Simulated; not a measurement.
**CsPdCl3 (Pm-3m): test of the smearing width in Python**

How much does the smearing width move the energy of CsPdCl3 (Pm-3m)? A script is to give a test of the smearing width; the system is CsPdCl3 (Pm-3m).

All numbers are computed with an electronic-structure code through its Python package. Level of theory: DFT PBEsol, plane waves, PAW.

### Step 1. Starting point

It takes space group Pm-3m (No. 221, cubic). The conventional cell has a = 5.063 Å, b = 5.063 Å, c = 5.063 Å, α = 90.00°, β = 90.00°, γ = 90.00°. Around Cs (site symmetry m-3m) lie 12 Cl at 3.58 Å. Pd (site symmetry m-3m) is surrounded by 6 Cl at 2.53 Å. Cl (site symmetry 4/mmm) is surrounded by 2 Pd at 2.53 Å and 4 Cs at 3.58 Å.

No structure file is read: the coordinates are typed or built in the script.

### Step 2. Script

cspdcl3_smear.py reads:

```python
'''How the energy of CsPdCl3 depends on the smearing.'''

import dft as az
import pandas as pd

system = (
    az.Lattice.cubic(5.063224)
    .space_group(221)
    .atom('Cs', [0.5, 0.5, 0.5])
    .atom('Pd', [0.0, 0.0, 0.0])
    .atom('Cl', [0.0, 0.0, 0.5])
)

calc = (
    system.calculation()
    .functional('PBEsol')
    .pseudopotentials('paw')
    .kpoints(4, 4, 4, center='gamma')
    .basis(470)
)

rows = []
for value in [0.25, 0.15, 0.1, 0.05, 0.025]:
    r = calc.occupations('gaussian', width=value).run(threads=1).report
    rows.append((value, r['free_energy_ev'] / len(r['lattice']['sites']), r['n_iterations'], r['n_kpoints']))

table = pd.DataFrame(rows, columns=['width (eV)', 'F/atom (eV)', 'iterations', 'k-points'])
print(table.round(5).to_string(index=False))

# the last row is the reference
for row in rows[:-1]:
    shift = 1000 * (row[1] - rows[-1][1])
    print(f'{row[0]}: {shift:+.2f} meV/atom' + ('  (within 5 meV)' if abs(shift) < 5 else ''))
```

### Step 3. Launch

The run is started by

```bash
> python cspdcl3_smear.py
```

The log of the run:

```text
 width (eV)  F/atom (eV)  iterations  k-points
      0.250  -3136.08276           7        10
      0.150  -3136.07592           7        10
      0.100  -3136.07271           8        10
      0.050  -3136.06992           8        10
      0.025  -3136.06902           8        10
0.25: -13.74 meV/atom
0.15: -6.89 meV/atom
0.1: -3.69 meV/atom  (within 5 meV)
0.05: -0.90 meV/atom  (within 5 meV)
```

Wall time 8.3 s (1 thread of Intel Xeon 6975P-C (Granite Rapids), shared host); peak memory 0.51 GiB.

### Step 4. Run by run

From the records of these 5 runs:

| run | width (eV) | energy from run 5 (meV/atom) | the same at zero width (meV/atom) | SCF cycles | CPU time (s) |
| --- | --- | --- | --- | --- | --- |
| 1 | 0.25 | -13.74 | -5.24 | 7 | 1.6 |
| 2 | 0.15 | -6.89 | -2.28 | 7 | 1.3 |
| 3 | 0.1 | -3.69 | -0.94 | 8 | 1.5 |
| 4 | 0.05 | -0.90 | -0.10 | 8 | 1.3 |
| 5 | 0.025 | 0.00 | 0.00 | 8 | 1.3 |

Energies are free energies F = E - TS of the smeared occupations. 

### Step 5. What came out

```
                              quantity           value
                         runs compared               5
       last run but one, from the last  -0.90 meV/atom
within 5 meV/atom of the last run from             0.1
```

What this shows: Going from 0.025 to 0.25 eV changes F by -13.7 meV an atom. Caveats:
- The run is spin-unpolarised.
- The mesh is modest for a metal, so energies can be off by several to tens of meV an atom and pressures by half a GPa or more; differences at equal mesh fare better.
- The free energy holds a sizeable smearing term, which stands for no physical temperature.
- The narrowest width needs the finest mesh, so the last row is no converged reference.
- The structure comes from a database of computed cells and needn't be a stable or known phase.
